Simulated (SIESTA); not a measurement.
**TePb2S under changes of volume**

One of the cells (31.041 Å³/atom); the others are scaled copies at fixed shape and fractional positions:

```xyz
4
Lattice="2.2220 1.2829 7.2599 -2.2220 1.2829 7.2599 0.0000 -2.5657 7.2599" Properties=species:S:1:pos:R:3 pbc="T T T"
Pb    0.0000    0.0000    5.6254
Pb    0.0000    0.0000   16.1542
Te    0.0000    0.0000   10.8898
S     0.0000    0.0000    0.0000
```

The cell comes from a database or a generator and needn't be the stable form of this composition.

```yaml
Program: SIESTA 5.4.2
Functional: PBEsol
Potentials_or_basis: PseudoDojo 0.4 standard (PBEsol files)
Basis: DZP (energy shift 0.003 Ry; two zetas on semicore shells)
Grid_cutoff: 500 Ry
Energy_shift: 0.003 Ry
k_mesh: 7 × 7 × 7
Occupations: fermi-dirac, width 0.05 eV
Spin: no spin polarisation
```

| volume (Å³/atom) | energy over the lowest point (meV/atom) | pressure (GPa) | gap on the mesh (eV) | largest force (eV/Å) |
| --- | --- | --- | --- | --- |
| 29.179 | 1.67 | 1.0 | 0.56 | 0.082 |
| 29.800 | 0.00 | -0.1 | 0.61 | 0.063 |
| 30.420 | ? | ? | ? | ? |
| 31.041 | 8.27 | -2.0 | 0.71 | 0.033 |
| 31.662 | 17.54 | -2.8 | 0.75 | 0.025 |
| 32.283 | 29.72 | -3.5 | 0.79 | 0.010 |
| 32.904 | 44.52 | -4.1 | 0.83 | 0.002 |

Task: What does the run at 30.420 Å³/atom give?

Result: Energy over the lowest point 2.33 meV/atom; pressure -1.1 GPa; gap on the mesh 0.66 eV; largest force 0.048 eV/Å.

Worked out: A Birch-Murnaghan fit of order 3 (a polynomial in V^(-2/3)) to the other rows has its minimum at 29.74 Å³/atom with B0 = V·E''(V) = 50 GPa and B' = 4.1 at fixed shape and positions, which overstates the stiffness. It gives 2.32 meV/atom at 30.420 Å³/atom, against the run's 2.33, and -dE/dV = -1.1 GPa, against -1.1. A straight line through the other rows of the gap, of slope 2.25 eV per unit of ln V (its deformation potential), gives 0.66 eV, against the run's 0.66.

Energies are extrapolated to zero smearing.

Caveats: spin-orbit coupling is left out, which as a rule narrows the gap of such compounds by several tenths of an eV; an odd mesh through Γ misses points on the zone boundary, where band edges often lie; the basis of atomic orbitals isn't converged, which shifts pressures, moduli and gaps.

Run times: 7 timed runs behind this (PBEsol single point; inputs of 4 atoms) took 2.6 to 3 min of wall time each (median 2.8 min), on one thread of Arm Neoverse V2. Launch command of the longest: `siesta TePb2S.fdf > TePb2S.out 2>&1`. The hosts were shared with other jobs.
